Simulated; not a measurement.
**Molecular dynamics of Mg3Ti6O16, charge -2**

Input:

```yaml
crystal:
  lattice:
    - [6.074187, 0.0, 0.0]
    - [-3.037094, 5.260401, 0.0]
    - [0.0, 0.0, 9.69842]
  atoms:
    - { symbol: Mg, position: [0.32074348, 0.64913083, 0.54912823] }
    - { symbol: Mg, position: [0.67375793, 0.31580586, 0.02229521] }
    - { symbol: Mg, position: [0.68224969, 0.38336433, 0.43090198] }
    - { symbol: Ti, position: [0.77856503, 0.09124001, 0.78415853] }
    - { symbol: Ti, position: [0.18444087, 0.38051985, 0.20958089] }
    - { symbol: Ti, position: [0.2879611, 0.16178818, 0.75326057] }
    - { symbol: Ti, position: [0.66354233, 0.84520348, 0.24394084] }
    - { symbol: Ti, position: [0.16321599, 0.87125087, 0.22617704] }
    - { symbol: Ti, position: [0.85594398, 0.62727149, 0.75576978] }
    - { symbol: O, position: [0.14991421, 0.27761122, 0.62939492] }
    - { symbol: O, position: [0.88334353, 0.21302269, 0.12882802] }
    - { symbol: O, position: [0.33313137, 0.22160626, 0.14064772] }
    - { symbol: O, position: [0.67576977, 0.77884414, 0.64915533] }
    - { symbol: O, position: [0.13576468, 0.80071566, 0.64902809] }
    - { symbol: O, position: [0.85331099, 0.69769381, 0.1201846] }
    - { symbol: O, position: [0.53525391, 1.05275624, 0.33476619] }
    - { symbol: O, position: [0.52161454, 0.42983875, 0.84066563] }
    - { symbol: O, position: [0.95451332, 0.41646235, 0.84746848] }
    - { symbol: O, position: [0.07615276, 0.58512058, 0.374475] }
    - { symbol: O, position: [-0.02226782, -0.0467405, 0.86350437] }
    - { symbol: O, position: [0.02821575, 0.05043608, 0.33289345] }
    - { symbol: O, position: [0.64452065, 0.26877873, 0.63933926] }
    - { symbol: O, position: [0.52790223, 0.61031871, 0.36640568] }
    - { symbol: O, position: [0.54247621, -0.01940523, 0.89797886] }
    - { symbol: O, position: [0.34351725, 0.70819594, 0.14344138] }
total_charge: -2
basis:
  ecutwfc: 420.0
kpoints:
  mp_grid: { grid: [2, 2, 1] }
hamiltonian:
  xc: pbesol
scf:
  occupations: { method: fermi_dirac, width: 0.05 }
  lower_state_search: "off"
md:
  timestep: 1
  n_steps: 400
  ensemble: nve
  temperature: 1170.0
  initial_velocities: maxwell_boltzmann
  seed: 879600
```

Launched with:

```bash
$ dft run input.yaml --threads 2 --pin off --max-ram 5120MiB --backend cpu --events-out ev --progress --plain --runs-dir out
```

It goes on from the last frame of an earlier run, with new velocities.

Output, in part (step lines):

```
md step     0: t =     0.00 fs  T =  1170.0 K  F+E_penalty+E_count = -29566.08047152 eV  E_kin = 3.629621 eV  conserved = -29562.45085075 eV  (15 SCF iters)
md step     1: t =     1.00 fs  T =  1189.5 K  F+E_penalty+E_count = -29566.14114417 eV  E_kin = 3.690002 eV  conserved = -29562.45114229 eV  (11 SCF iters)
md step     2: t =     2.00 fs  T =  1204.5 K  F+E_penalty+E_count = -29566.18802463 eV  E_kin = 3.736713 eV  conserved = -29562.45131173 eV  (11 SCF iters)
md step     3: t =     3.00 fs  T =  1214.1 K  F+E_penalty+E_count = -29566.21793704 eV  E_kin = 3.766560 eV  conserved = -29562.45137736 eV  (11 SCF iters)
md step     4: t =     4.00 fs  T =  1217.8 K  F+E_penalty+E_count = -29566.22933923 eV  E_kin = 3.777969 eV  conserved = -29562.45137021 eV  (11 SCF iters)
md step     5: t =     5.00 fs  T =  1215.4 K  F+E_penalty+E_count = -29566.22189988 eV  E_kin = 3.770582 eV  conserved = -29562.45131784 eV  (5 SCF iters)
md step     6: t =     6.00 fs  T =  1207.1 K  F+E_penalty+E_count = -29566.19609371 eV  E_kin = 3.744855 eV  conserved = -29562.45123887 eV  (4 SCF iters)
md step     7: t =     7.00 fs  T =  1193.3 K  F+E_penalty+E_count = -29566.15294496 eV  E_kin = 3.701807 eV  conserved = -29562.45113813 eV  (4 SCF iters)
[... lines left out ...]
md step   400: t =   400.00 fs  T =  1146.1 K  F+E_penalty+E_count = -29566.00522774 eV  E_kin = 3.555499 eV  conserved = -29562.44972862 eV  (10 SCF iters)
```

The steps, from the saved trajectory:

| time (fs) | T (K) | potential energy less start (eV) | conserved less start (meV/atom) |
| --- | --- | --- | --- |
| 0 | 1170 | 0.000 | 0.00 |
| 13 | 1032 | 0.429 | 0.04 |
| 26 | 982 | 0.582 | -0.03 |
| 39 | 1171 | -0.005 | -0.06 |
| 52 | 1008 | 0.505 | 0.09 |
| 65 | 1218 | -0.149 | 0.02 |
| 78 | 1179 | -0.025 | 0.07 |
| 91 | 1437 | -0.828 | -0.01 |
| 104 | 1237 | -0.207 | 0.05 |
| 117 | 995 | 0.545 | 0.05 |
| 130 | 1197 | -0.083 | -0.01 |
| 143 | 1080 | 0.279 | 0.04 |
| 156 | 1193 | -0.072 | 0.02 |
| 169 | 1162 | 0.026 | 0.05 |
| 182 | 1243 | -0.227 | 0.01 |
| 195 | 1049 | 0.378 | 0.08 |
| 208 | 1124 | 0.140 | -0.05 |
| 221 | 1036 | 0.415 | -0.02 |
| 234 | 942 | 0.708 | 0.05 |
| 247 | 1083 | 0.272 | 0.04 |
| 260 | 1102 | 0.213 | 0.07 |
| 273 | 1196 | -0.079 | 0.00 |
| 286 | 1033 | 0.428 | 0.08 |
| 299 | 1218 | -0.148 | -0.01 |
| 312 | 1168 | 0.008 | 0.06 |
| 325 | 1288 | -0.367 | -0.02 |
| 338 | 1160 | 0.032 | 0.01 |
| 351 | 1160 | 0.033 | 0.02 |
| 364 | 976 | 0.604 | 0.04 |
| 377 | 1334 | -0.510 | -0.02 |
| 390 | 1180 | -0.029 | 0.05 |

All steps were run. The conserved energy stayed within 0.14 meV per atom of its start (net change 0.045 meV per atom), so the integration is sound. A run of 0.4 ps of so small a system gives no equilibrium averages. Limits of this set-up: coarse k mesh, no spin, though dangling bonds at a vacancy may carry it, a small cell, in which the defect meets its images, a typed lattice constant that wasn't relaxed here, charged cell in a uniform background, uncorrected.

Mean squared displacements from the first frame to the last, about the centre of mass: Mg 0.09 Å², Ti 0.18 Å², O 0.19 Å².

Last frame:

```xyz
25
Lattice="6.0742 0.0000 0.0000 -3.0371 5.2604 0.0000 0.0000 0.0000 9.6984" Properties=species:S:1:pos:R:3
Mg -0.004 3.266 5.124
Mg 2.863 1.866 0.137
Mg 3.227 1.842 4.162
Ti 4.337 0.803 7.315
Ti 0.114 1.926 2.115
Ti 1.268 0.501 7.076
Ti 1.633 4.620 2.665
Ti -1.532 4.392 2.320
Ti 2.640 3.460 7.166
O 0.022 1.524 6.164
O 4.562 1.000 1.620
O 1.797 0.982 1.515
O 1.592 4.353 6.117
O -1.530 4.252 6.174
O 3.236 3.726 1.300
O 0.141 5.065 3.778
O 1.864 2.521 8.431
O 4.397 2.167 8.462
O -1.022 2.934 3.468
O -0.170 -0.252 8.027
O 0.169 0.144 3.372
O 3.372 1.861 6.012
O 1.645 2.828 3.782
O 2.795 0.304 8.366
O 0.319 3.711 1.570
```

Run time: 28 min on 2 threads of AMD EPYC 7R13 Processor (Zen 3) (shared host), peak memory 0.97 GiB.
